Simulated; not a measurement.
# SnO2: interstitial Si, part 2 of 3

What does interstitial Si do to the electrons of SnO2 (I4/m host)? The defect is relaxed in a supercell and its densities are compared with the perfect crystal's.

DFT PBE, scalar-relativistic, plane waves, PAW. Earlier steps stand in the parts before.

**3. Relaxing the defect cell**

Atoms within 3.2 Å of the site are nudged at random by about 0.03 Å, and the nearest get small starting moments, so that symmetry and spin can break.

Changes to input.yaml since step 2:

```diff
@@ -7,5 +7,5 @@
     - { symbol: Sn, position: [0.182143, 0.479991, 0.056311] }
-    - { symbol: Sn, position: [0.182144, 0.479991, 0.389644] }
+    - { symbol: Sn, position: [0.1782310112, 0.4814000596, 0.3920033144] }
     - { symbol: Sn, position: [0.182145, 0.479991, 0.722977] }
-    - { symbol: Sn, position: [0.47999, 0.817856, 0.117026] }
+    - { symbol: Sn, position: [0.4833935105, 0.8226455396, 0.1132313354] }
     - { symbol: Sn, position: [0.479991, 0.817856, 0.450359] }
@@ -27,4 +27,4 @@
     - { symbol: O, position: [0.618086, 0.704005, 0.946318] }
-    - { symbol: O, position: [0.295995, 0.618084, 0.180987] }
-    - { symbol: O, position: [0.295996, 0.618084, 0.51432] }
+    - { symbol: O, position: [0.2996439404, 0.6288556981, 0.1778951552], spin: 0.5 }
+    - { symbol: O, position: [0.2892402398, 0.6194539994, 0.514398983] }
     - { symbol: O, position: [0.295994, 0.618084, 0.847654] }
@@ -33,7 +33,7 @@
     - { symbol: O, position: [0.050674, 0.36053, 0.931466] }
-    - { symbol: O, position: [0.360532, 0.949327, 0.28169] }
+    - { symbol: O, position: [0.3674428638, 0.9495969285, 0.2843742355], spin: 0.5 }
     - { symbol: O, position: [0.36053, 0.949327, 0.615024] }
-    - { symbol: O, position: [0.360531, 0.949327, 0.948357] }
+    - { symbol: O, position: [0.3645012317, 0.9534320914, 0.94804835] }
     - { symbol: O, position: [0.949326, 0.63947, 0.068534] }
-    - { symbol: O, position: [0.949327, 0.63947, 0.401867] }
+    - { symbol: O, position: [0.9511078808, 0.6317324614, 0.4087548264], spin: 0.5 }
     - { symbol: O, position: [0.949328, 0.63947, 0.7352] }
@@ -42,2 +42,5 @@
     - { symbol: O, position: [0.639471, 0.050673, 0.718309] }
+    - { symbol: Si, position: [0.1723174393, 0.832798493, 0.2470828885], spin: 0.5 }
+magnetization:
+  spin_polarized: true
 basis:
@@ -55,5 +58,10 @@
   stress: false
-  eigenvalues: true
+  eigenvalues: false
   bader: false
-  write_density: true
+  write_density: false
   volumetric_format: npy
+  populations: true
+relax:
+  adjacent_minimum: "off"
+  max_steps: 30
+  f_tol: 0.05
```

Launch:

```sh
$ dft run input.yaml --threads 4 --pin off --max-ram 10240MiB --backend cpu --events-out ev --progress --plain --runs-dir out
```

The log of the run:

```text
settings of this run that can trade accuracy for cost: output.eigenvalues: false. Do not mix this run's numbers with those of runs without the same settings; the input reference describes each key
Warning: RAYON_NUM_THREADS=4 ignored (pool sized by the plan → 4); use --threads N
Engine: dft, aarch64-unknown-linux-gnu
Pseudopotentials: kind: paw
Pseudopotential: Sn, paw, valence charge 14, recommended cutoff 420 eV (normal), Sn.paw
Pseudopotential: O, paw, valence charge 6, recommended cutoff 420 eV (normal), O.paw
Pseudopotential: Si, paw, valence charge 4, recommended cutoff 420 eV (normal), Si.paw
Functional definition: PBE
  parameter kappa = 0.804
  parameter beta = 0.06672455060314922
  exchange = pbe_x(kappa = kappa, mu = beta*pi^2/3)
  correlation = pbe_c(beta = beta)
Crystal: 37 atoms, lattice volume = 559.975 Å³
Basis set: ecut = 420 eV, 10947 PW (Γ), exchange–correlation on 108×108×144 points (8 copies of the dense FFT grid, shifted against one another)
Bands: 196, of which v1, the nominal top of the filled ones, is band 158 counted from 1 (157 counted from 0)
Symmetry: 1 space group operations
Space group: P1 (ITA 1), of the structure as read, at distance tolerance 8.2e-5 Å
Magnetic group: BNS 1.1 (UNI 1), of the structure as read, at distance tolerance 8.2e-5 Å
k-points: 4
Non-local potential: Sn, projectors of the file, l = 0: 2, l = 1: 2, l = 2: 2, l = 3: 2
Non-local potential: O, projectors of the file, l = 0: 2, l = 1: 2, l = 2: 1
Non-local potential: Si, projectors of the file, l = 0: 2, l = 1: 2, l = 2: 2
PAW form: soft (Blöchl's): semilocal exchange-correlation on the pseudo side does not see the compensation charge
PAW one-centre angular grid: Sn, 590 points (default); XC on 64 Gauss nodes
PAW one-centre angular grid: O, 110 points (default); XC on 64 Gauss nodes
PAW one-centre angular grid: Si, 110 points (default); XC on 64 Gauss nodes
Initial density: superposition of atomic densities (chi_scale 0.1, normalization cell, long waves kept (reshape's long-wave potential 0.27 eV rms))
Starting moments: Σ|m| = 2 μB on 4 of 37 sites
Initial wavefunctions: pseudopotential atomic-orbital guess
Functional: x = pbe(κ = 0.804, μ = 0.2195149727645171), c = pbe(β = 0.06672455060314922)
SCF iter   1: F=—  HF=-86542.106546 eV  |F-HF|=—  |Δ(HF+E_count)|=         —  Δρ=3.73e-2 (↑3.46e-2 ↓3.73e-2)  dr2=2.10e1  dr2_m=4.42e-1  M=0.500 μB ∫|m|=0.631 μB  β_m=0.30  ethr=3.10e-3  ⟨swp⟩=5.2  Hψ=5991  notcnv=0  defer=147
preconditioner: auto → Resta (q_TF=auto, 2.480 Å⁻¹)  ε∞=3.1  [insulator: Δε(μ)=0.092 eV  Ē_g=19.293 eV  σ=0.050 eV  W_gap=0.81  n_scr=140 (ndim 8)  ℏωp=27.9 eV  f_vac=0.157  D(μ)=2.93/eV (n_scr^D=10)  ε∞_Penn≈3.1]
spin=Collinear: Resta preconditioning applied to the charge; magnetization (m = ρ↑ − ρ↓) channel mixes plain (no charge-response kernel on spin).
SCF iter   2: F=—  HF=-86538.493811 eV  |F-HF|=—  |Δ(HF+E_count)|=    3.61e0  Δρ=2.41e-2 (↑2.29e-2 ↓2.41e-2)  dr2=7.68e0  dr2_m=2.44e-1  M=0.500 μB ∫|m|=0.628 μB  β_m=0.30  ethr=3.10e-3  ⟨swp⟩=3.0  Hψ=2566  notcnv=0  defer=249
SCF iter   3: F=—  HF=-86536.874578 eV  |F-HF|=—  |Δ(HF+E_count)|=    1.62e0  Δρ=1.17e-2 (↑1.17e-2 ↓1.08e-2)  dr2=1.21e0  dr2_m=1.40e-1  M=0.500 μB ∫|m|=0.638 μB  β_m=0.30  ethr=2.43e-3  ⟨swp⟩=3.4  Hψ=2644  notcnv=0  defer=249
SCF iter   4: F=—  HF=-86536.702478 eV  |F-HF|=—  |Δ(HF+E_count)|=   1.72e-1  Δρ=4.50e-3 (↑4.50e-3 ↓4.31e-3)  dr2=7.17e-2  dr2_m=8.03e-2  M=0.500 μB ∫|m|=0.609 μB  β_m=0.30  ethr=3.84e-4  ⟨swp⟩=3.0  Hψ=2999  notcnv=0  defer=254
SCF iter   5: F=—  HF=-86536.736632 eV  |F-HF|=—  |Δ(HF+E_count)|=   3.42e-2  Δρ=3.28e-3 (↑3.27e-3 ↓3.28e-3)  dr2=2.77e-2  dr2_m=4.62e-2  M=0.500 μB ∫|m|=0.602 μB  β_m=0.30  ethr=2.27e-5  ⟨swp⟩=2.2  Hψ=2103  notcnv=0  defer=254
SCF iter   6: F=—  HF=-86536.769200 eV  |F-HF|=—  |Δ(HF+E_count)|=   3.26e-2  Δρ=2.38e-3 (↑2.27e-3 ↓2.38e-3)  dr2=3.69e-3  dr2_m=2.67e-2  M=0.500 μB ∫|m|=0.596 μB  β_m=0.30  ethr=8.76e-6  ⟨swp⟩=2.0  Hψ=2592  notcnv=0  defer=254
SCF iter   7: F=—  HF=-86536.777342 eV  |F-HF|=—  |Δ(HF+E_count)|=   8.14e-3  Δρ=1.77e-3 (↑1.77e-3 ↓1.75e-3)  dr2=1.01e-3  dr2_m=1.57e-2  M=0.500 μB ∫|m|=0.595 μB  β_m=0.30  ethr=1.17e-6  ⟨swp⟩=2.1  Hψ=2036  notcnv=0  defer=254
Mixer restart at iter 7: flushing history
spin-set hold released at iteration 7 (site moments contracting): the magnetisation degrees of freedom join the quasi-Newton model from the next iteration; the mixer history was flushed
SCF iter   8: F=—  HF=-86536.781392 eV  |F-HF|=—  |Δ(HF+E_count)|=   4.05e-3  Δρ=1.36e-3 (↑1.36e-3 ↓1.35e-3)  dr2=6.10e-4  dr2_m=9.29e-3  M=0.500 μB ∫|m|=0.594 μB  β_m=0.65  ethr=3.20e-7  ⟨swp⟩=3.0  Hψ=2476  notcnv=0  defer=254
SCF iter   9: F=—  HF=-86536.787973 eV  |F-HF|=—  |Δ(HF+E_count)|=   6.58e-3  Δρ=1.51e-4 (↑1.51e-4 ↓1.12e-4)  dr2=1.24e-4  dr2_m=5.90e-5  M=0.500 μB ∫|m|=0.604 μB  β_m=0.68  ethr=1.93e-7  ⟨swp⟩=4.0  Hψ=3441  notcnv=0  defer=254
SCF iter  10: F=—  HF=-86536.788051 eV  |F-HF|=—  |Δ(HF+E_count)|=   7.86e-5  Δρ=6.45e-5 (↑6.45e-5 ↓5.87e-5)  dr2=3.85e-5  dr2_m=1.10e-5  M=0.500 μB ∫|m|=0.607 μB  β_m=0.69  ethr=1.98e-8  ⟨swp⟩=2.6  Hψ=5569  notcnv=0
SCF iter  11: F=—  HF=-86536.788062 eV  |F-HF|=—  |Δ(HF+E_count)|=   1.10e-5  Δρ=2.63e-5 (↑2.63e-5 ↓2.57e-5)  dr2=7.28e-6  dr2_m=2.24e-6  M=0.500 μB ∫|m|=0.609 μB  β_m=0.77  ethr=1.22e-8  ⟨swp⟩=4.0  Hψ=4481  notcnv=0
SCF iter  12: F=-86536.788061 eV  HF=-86536.788065 eV  |F-HF|=3.87e-6  |Δ(HF+E_count)|=   2.37e-6  Δρ=1.62e-5 (↑1.62e-5 ↓1.41e-5)  dr2=4.08e-6  dr2_m=1.76e-7  M=0.500 μB ∫|m|=0.610 μB  ethr=2.30e-9  ⟨swp⟩=4.0  Hψ=3757  notcnv=0
SCF 1 converged in 12 iterations: F = -86536.788061 eV  dr2 = 4.08e-6
relax step   1: F+E_penalty+E_count = -86536.78806099 eV  Δ(F+E_penalty+E_count) = +0.000e0 eV  max|allowed force component| = 4.218e0 eV/Å  Δτ_max = 0.0000 Å  (12 SCF iters, dr2 threshold 6.25e-5 eV, accepted)
[... from here on, the SCF cycles and remarks between the steps are left out ...]
relax step   2: F+E_penalty+E_count = -86538.60049614 eV  Δ(F+E_penalty+E_count) = -1.812e0 eV  max|allowed force component| = 1.731e0 eV/Å  Δτ_max = 0.1947 Å  (13 SCF iters, dr2 threshold 1.00e-4 eV, accepted)
relax step   3: F+E_penalty+E_count = -86539.18240653 eV  Δ(F+E_penalty+E_count) = -5.819e-1 eV  max|allowed force component| = 1.240e0 eV/Å  Δτ_max = 0.2000 Å  (12 SCF iters, dr2 threshold 1.00e-4 eV, accepted)
relax step   4: F+E_penalty+E_count = -86539.49720281 eV  Δ(F+E_penalty+E_count) = -3.148e-1 eV  max|allowed force component| = 5.222e-1 eV/Å  Δτ_max = 0.2000 Å  (12 SCF iters, dr2 threshold 1.00e-4 eV, accepted)
relax step   5: F+E_penalty+E_count = -86539.55098306 eV  Δ(F+E_penalty+E_count) = -5.378e-2 eV  max|allowed force component| = 2.528e-1 eV/Å  Δτ_max = 0.0506 Å  (6 SCF iters, dr2 threshold 4.84e-5 eV, accepted)
relax step   6: F+E_penalty+E_count = -86539.57334410 eV  Δ(F+E_penalty+E_count) = -2.236e-2 eV  max|allowed force component| = 3.432e-1 eV/Å  Δτ_max = 0.1225 Å  (10 SCF iters, dr2 threshold 1.13e-5 eV, accepted)
relax step   7: F+E_penalty+E_count = -86539.59741106 eV  Δ(F+E_penalty+E_count) = -2.407e-2 eV  max|allowed force component| = 1.638e-1 eV/Å  Δτ_max = 0.0378 Å  (10 SCF iters, dr2 threshold 2.76e-5 eV, accepted)
relax step   8: F+E_penalty+E_count = -86539.61531032 eV  Δ(F+E_penalty+E_count) = -1.790e-2 eV  max|allowed force component| = 1.186e-1 eV/Å  Δτ_max = 0.0386 Å  (12 SCF iters, dr2 threshold 6.12e-6 eV, accepted)
relax step   9: F+E_penalty+E_count = -86539.63248362 eV  Δ(F+E_penalty+E_count) = -1.717e-2 eV  max|allowed force component| = 2.284e-1 eV/Å  Δτ_max = 0.0669 Å  (11 SCF iters, dr2 threshold 3.20e-6 eV, accepted)
relax step  10: F+E_penalty+E_count = -86539.53768903 eV  Δ(F+E_penalty+E_count) = +9.479e-2 eV  max|allowed force component| = 1.858e0 eV/Å  Δτ_max = 0.1950 Å  (10 SCF iters, dr2 threshold 2.73e-5 eV, rejected (line search))
relax step  11: F+E_penalty+E_count = -86539.66715936 eV  Δ(F+E_penalty+E_count) = -3.468e-2 eV  max|allowed force component| = 2.809e-1 eV/Å  Δτ_max = 0.0938 Å  (13 SCF iters, accepted)
relax step  12: F+E_penalty+E_count = -86539.72427775 eV  Δ(F+E_penalty+E_count) = -5.712e-2 eV  max|allowed force component| = 3.094e-1 eV/Å  Δτ_max = 0.1000 Å  (8 SCF iters, dr2 threshold 7.89e-5 eV, accepted)
relax step  13: F+E_penalty+E_count = -86539.78904940 eV  Δ(F+E_penalty+E_count) = -6.477e-2 eV  max|allowed force component| = 4.281e-1 eV/Å  Δτ_max = 0.1462 Å  (8 SCF iters, dr2 threshold 9.57e-5 eV, accepted)
relax step  14: F+E_penalty+E_count = -86539.84695068 eV  Δ(F+E_penalty+E_count) = -5.790e-2 eV  max|allowed force component| = 6.240e-1 eV/Å  Δτ_max = 0.1944 Å  (9 SCF iters, dr2 threshold 1.00e-4 eV, accepted)
relax step  15: F+E_penalty+E_count = -86539.96926917 eV  Δ(F+E_penalty+E_count) = -1.223e-1 eV  max|allowed force component| = 6.479e-1 eV/Å  Δτ_max = 0.2000 Å  (9 SCF iters, dr2 threshold 1.00e-4 eV, accepted)
relax step  16: F+E_penalty+E_count = -86540.03153049 eV  Δ(F+E_penalty+E_count) = -6.226e-2 eV  max|allowed force component| = 2.027e-1 eV/Å  Δτ_max = 0.2000 Å  (9 SCF iters, dr2 threshold 1.00e-4 eV, accepted)
relax step  17: F+E_penalty+E_count = -86540.04529707 eV  Δ(F+E_penalty+E_count) = -1.377e-2 eV  max|allowed force component| = 1.102e-1 eV/Å  Δτ_max = 0.1223 Å  (11 SCF iters, dr2 threshold 4.02e-6 eV, accepted)
relax step  18: F+E_penalty+E_count = -86540.04339235 eV  Δ(F+E_penalty+E_count) = +1.905e-3 eV  max|allowed force component| = 2.056e-1 eV/Å  Δτ_max = 0.0765 Å  (13 SCF iters, rejected (line search))
relax step  19: F+E_penalty+E_count = -86540.05017868 eV  Δ(F+E_penalty+E_count) = -4.882e-3 eV  max|allowed force component| = 4.740e-2 eV/Å  Δτ_max = 0.0287 Å  (12 SCF iters, accepted)
SCF converged after 12 iterations
Magnetization: 0.0000 μB (158.0000 up, 158.0000 down)
Absolute magnetization: 0.0001 μB (∫|ρ↑−ρ↓|, with the PAW one-centre terms)
Spin contamination: 0.0000 ħ² per cell (⟨S²⟩ above its minimum at these occupations)
Per-site moments (μB) at R_I (Å): [(-2.1213981573370382e-9, 0.8537311946064424), (-1.5466215359673467e-9, 0.8443929077127148), (-5.43765405956258e-9, 0.8443073378318093), (-5.0571553607822436e-8, 0.839439111027955), (6.14929562619842e-8, 0.8374359667557056), (-2.752933727236885e-9, 0.8487280241512423), (-9.311302981464326e-9, 0.8395876418933844), (-3.939153873034721e-9, 0.8444732216023154), (-4.501575279817945e-9, 0.8529068793495909), (5.06116113818674e-8, 0.8658844506356022), (-2.8218214433315623e-8, 0.8566471139277332), (-7.46644548127884e-9, 0.8469890132972249), (3.472393890019615e-8, 0.8395876418933844), (2.3559130752591137e-8, 0.8444732216023154), (-3.675934897736422e-9, 0.8529068793495909), (1.0351511874975115e-7, 0.8537311946064424), (-1.035308353956466e-7, 0.8443929077127148), (2.1335780439037955e-8, 0.8443073378318093), (1.477212693001437e-9, 0.8475140864409686), (-5.339183000466142e-8, 0.8530268056369527), (1.744974211306458e-8, 0.8469890132972249), (-7.726260266707026e-8, 0.839439111027955), (7.086018267281022e-8, 0.8374359667557056), (4.1648710912971425e-9, 0.8487280241512423), (-3.303004067228485e-7, 0.8569116760191622), (1.7917193773367497e-7, 0.8582280277347881), (5.043495304389112e-8, 0.8681365863637777), (-6.173736431054057e-8, 0.7348645092790022), (-5.9302239630685477e-8, 0.8646074997405501), (4.497852668588384e-8, 0.8596763636058029), (3.2118304476377306e-8, 0.8670990131090153), (-5.894607587476927e-9, 0.681461086850785), (-4.153643519680356e-8, 0.8640745640947238), (-1.4234160951168504e-7, 0.8542431469271524), (1.8580999453662637e-7, 0.8535230085408659), (-2.999176115890199e-8, 0.8638173765642898), (-3.724551948625185e-8, 0.681461086850785)]
Free energy (F): -86540.050179 eV
Harris-Foulkes:  -86540.050179 eV  (|F-HF|=7.28e-11)
Internal energy: -86540.050179 eV  (E = F + TS)
E sigma→0 (E₀):  -86540.050179 eV
Fermi energy:    8.577356 eV
--- Per-component energies (eV) ---
  E_band       = -1741.685871
  E_kinetic    = 6514.536107
  E_local      = -29884.772966  (includes V_loc(G=0)·N_el)
  E_nonlocal   = 823.782296
  E_hartree    = 14768.407988
  E_xc         = -6385.916087
  E_vxc        = -3428.832420  (∫ρ·V_xc dr)
  E_paw        = -54059.466054  (= ΣΔE_a)
  E_vpaw       = -5303.272657  (= ΣTr[D̂ρ^β])
  E_aug_tail   = 0.058205  (compensation charges beyond the density's cutoff)
  E_ewald      = -18316.679667
  E_smearing   = -0.000000  (= −TS)
  E_closure    = -0.000000  (closes the sum)
  Σ components = -86540.050179   (vs F -86540.050179, Δ=0.00e0)
--- Forces (eV/Å), atoms counted from 1 ---
  atom   1  Sn     0.01760680    -0.00621431     0.02690770
  atom   2  Sn     0.00325037    -0.03512523    -0.00784181
  atom   3  Sn    -0.00060757    -0.00156317    -0.01868282
  atom   4  Sn    -0.00422747    -0.00384192     0.00371977
  atom   5  Sn    -0.00450119     0.00776979     0.00601262
  atom   6  Sn     0.00214374     0.01653064    -0.00906910
  atom   7  Sn     0.01650398    -0.00196037    -0.01524638
  atom   8  Sn    -0.00697107    -0.01149871    -0.00961906
  atom   9  Sn     0.00052307    -0.00725876     0.01913423
  atom  10  Sn    -0.02686122     0.02517176     0.00049990
  atom  11  Sn    -0.01091125    -0.00239892    -0.02689155
  atom  12  Sn    -0.01199032    -0.00799523     0.01787402
  atom  13  O      0.00933226     0.00078578     0.00318358
  atom  14  O     -0.00256808     0.00047793     0.00363116
  atom  15  O     -0.00494216     0.00544486    -0.00055486
  atom  16  O     -0.00579174    -0.00961017    -0.00607754
  atom  17  O     -0.00409951     0.00771424     0.00269214
  atom  18  O      0.00302635     0.01352981     0.00912112
  atom  19  O      0.01139997    -0.00882925     0.00098875
  atom  20  O     -0.00137707     0.00702398    -0.00432845
  atom  21  O     -0.00078403    -0.01197412    -0.00534135
  atom  22  O     -0.02136217     0.00253480     0.01856758
  atom  23  O     -0.00168566     0.00379769    -0.01389148
  atom  24  O      0.01032939    -0.00326610     0.00281228
  atom  25  O      0.00257789     0.00188154     0.01409037
  atom  26  O      0.00421099    -0.00853345     0.00172740
  atom  27  O     -0.00107328    -0.00002820    -0.00483188
  atom  28  O      0.02679869    -0.02167514    -0.00224030
  atom  29  O     -0.01384640    -0.00597709     0.00262440
  atom  30  O      0.00108608     0.00787180    -0.01838469
  atom  31  O      0.00258501    -0.00433929    -0.01918216
  atom  32  O     -0.00971475     0.00158774     0.00247770
  atom  33  O      0.00696708     0.00380672     0.00816250
  atom  34  O     -0.00593633     0.00391563    -0.00710512
  atom  35  O      0.00735215    -0.00168324     0.01709451
  atom  36  O      0.01355025    -0.00346240     0.00822037
  atom  37  Si     0.00000978     0.04739557    -0.00026077
  max |Σ_I F_I| component: 7.21e-6 eV/Å
--- Relaxed structure (19 steps of the walk, 17 accepted, 0 SCFs on fresh bases) ---
  F+E_penalty+E_count = -86540.05017868 eV   max|allowed force component| = 4.740e-2 eV/Å
  atoms:
    - { symbol: Sn, position: [0.18299270943857066, 0.4816378711259593, 0.05304024550582784] }
    - { symbol: Sn, position: [0.19935755400922736, 0.49094083436397307, 0.3825083703912335] }
    - { symbol: Sn, position: [0.18255287000852627, 0.4765793673244555, 0.721849405493157] }
    - { symbol: Sn, position: [0.4926264948401644, 0.8086105810528141, 0.1087259193739212] }
    - { symbol: Sn, position: [0.48933276529589154, 0.8078117407098034, 0.45315738888919893] }
    - { symbol: Sn, position: [0.4825595252078495, 0.8117738741606874, 0.7827845603324977] }
    - { symbol: Sn, position: [0.5166047896676893, 0.18988941498008508, 0.21311827011132645] }
    - { symbol: Sn, position: [0.5098441011163376, 0.1747205449306972, 0.5515161420284401] }
    - { symbol: Sn, position: [0.5102426015195729, 0.17729738863223823, 0.8837829322823361] }
    - { symbol: Sn, position: [0.8144055628386259, 0.5150950309248362, 0.2784095129263513] }
    - { symbol: Sn, position: [0.8095950184656444, 0.5018121877154864, 0.6152501633893738] }
    - { symbol: Sn, position: [0.8204625459514403, 0.5131376717007492, 0.9422686528554751] }
    - { symbol: O, position: [0.7025849063585409, 0.382638779722991, 0.15058649622376966] }
    - { symbol: O, position: [0.6950701211874268, 0.3703463629545778, 0.4873811533196637] }
    - { symbol: O, position: [0.6991170022224718, 0.3731114535997068, 0.8230904182500067] }
    - { symbol: O, position: [0.3727719351480519, 0.2862912459928883, 0.05520182855379514] }
    - { symbol: O, position: [0.3784326232658243, 0.28970778930553254, 0.38498123498396] }
    - { symbol: O, position: [0.372122943739875, 0.28524352765828, 0.7237343194865167] }
    - { symbol: O, position: [0.6165006952946057, 0.7102722915658188, 0.27630692111335964] }
    - { symbol: O, position: [0.628559363863014, 0.7065360608774915, 0.6119790822797724] }
    - { symbol: O, position: [0.6273422094876927, 0.7020696992096326, 0.9393621129416077] }
    - { symbol: O, position: [0.32117288758234697, 0.6028991861761126, 0.17032582208598296] }
    - { symbol: O, position: [0.3189433019157186, 0.6020584699846887, 0.5179602208593503] }
    - { symbol: O, position: [0.3018775398345167, 0.6101231214409376, 0.8451385063396927] }
    - { symbol: O, position: [0.05658420014921037, 0.37496292575021795, 0.26716238727517905] }
    - { symbol: O, position: [0.05535324132455757, 0.3718623894443772, 0.583167257800132] }
    - { symbol: O, position: [0.05162765294973343, 0.3577063350555953, 0.9310541385588857] }
    - { symbol: O, position: [0.3286378803071922, 0.9353345394710869, 0.2875053477897871] }
    - { symbol: O, position: [0.3604073802900065, 0.9403786764366406, 0.61292385958413] }
    - { symbol: O, position: [0.3612142765956196, 0.9392422778464538, 0.9504152365277129] }
    - { symbol: O, position: [0.9501646489884481, 0.634349871040099, 0.06668844926367518] }
    - { symbol: O, position: [1.043490804236718, 0.7232755063357752, 0.3687036450191859] }
    - { symbol: O, position: [0.9499244189089153, 0.6276204714788953, 0.733324820753352] }
    - { symbol: O, position: [0.6273262647700846, 0.04741864761115622, 0.05837084899129401] }
    - { symbol: O, position: [0.6256079154665325, 0.04411038913010279, 0.3779356349113359] }
    - { symbol: O, position: [0.6316571979457779, 0.04631001700565873, 0.7209263483356516] }
    - { symbol: Si, position: [0.0943041673075809, 0.9345997282834997, 0.3212574335730616] }
--- Löwdin populations: 37 sites ---
  site symbol       q [e]    m [muB]
     0     Sn     12.3196    -0.0000
     1     Sn     12.3407    -0.0000
     2     Sn     12.3110    -0.0000
     3     Sn     12.3453    -0.0000
     4     Sn     12.3418     0.0000
     5     Sn     12.3219    -0.0000
     6     Sn     12.3227    -0.0000
     7     Sn     12.3550    -0.0000
     8     Sn     12.3155    -0.0000
     9     Sn     12.5625     0.0000
    10     Sn     12.4847    -0.0000
    11     Sn     12.3269    -0.0000
    12      O      6.7968     0.0000
    13      O      6.7819     0.0000
    14      O      6.7950    -0.0000
    15      O      6.7961     0.0000
    16      O      6.7970    -0.0000
    17      O      6.7998     0.0000
    18      O      6.7876    -0.0000
    19      O      6.7956    -0.0000
    20      O      6.8002     0.0000
    21      O      6.8068    -0.0000
    22      O      6.8048     0.0000
    23      O      6.8019     0.0000
    24      O      6.7734    -0.0000
    25      O      6.7753     0.0000
    26      O      6.7850     0.0000
    27      O      6.7565    -0.0000
    28      O      6.7834    -0.0000
    29      O      6.7859     0.0000
    30      O      6.7787     0.0000
    31      O      6.7534     0.0000
    32      O      6.7746    -0.0000
    33      O      6.7737    -0.0000
    34      O      6.7784     0.0000
    35      O      6.7844    -0.0000
    36     Si      3.0813     0.0000
  spilling = 0.005396 (of n_electrons = 316.000000)
settings of this run that can trade accuracy for cost: output.eigenvalues: false. Do not mix this run's numbers with those of runs without the same settings; the input reference describes each key
```

Run time: 8.5 min. Hardware: 4 threads of Arm Neoverse V1, shared host; peak memory 2.5 GiB.

| step | energy from step 1 (eV) | largest force component (eV/Å) |
| --- | --- | --- |
| 1 | 0.000 | 4.218 |
| 2 | -1.812 | 1.731 |
| 3 | -2.394 | 1.240 |
| 4 | -2.709 | 0.522 |
| 5 | -2.763 | 0.253 |
| 6 | -2.785 | 0.343 |
| 7 | -2.809 | 0.164 |
| 8 | -2.827 | 0.119 |
| 9 | -2.844 | 0.228 |
| 10 | -2.750 | 1.858 |
| 11 | -2.879 | 0.281 |
| 12 | -2.936 | 0.309 |
| 13 | -3.001 | 0.428 |
| 14 | -3.059 | 0.624 |
| 15 | -3.181 | 0.648 |
| 16 | -3.243 | 0.203 |
| 17 | -3.257 | 0.110 |
| 18 | -3.255 | 0.206 |
| 19 | -3.262 | 0.047 |

[end of part 2 of 3]
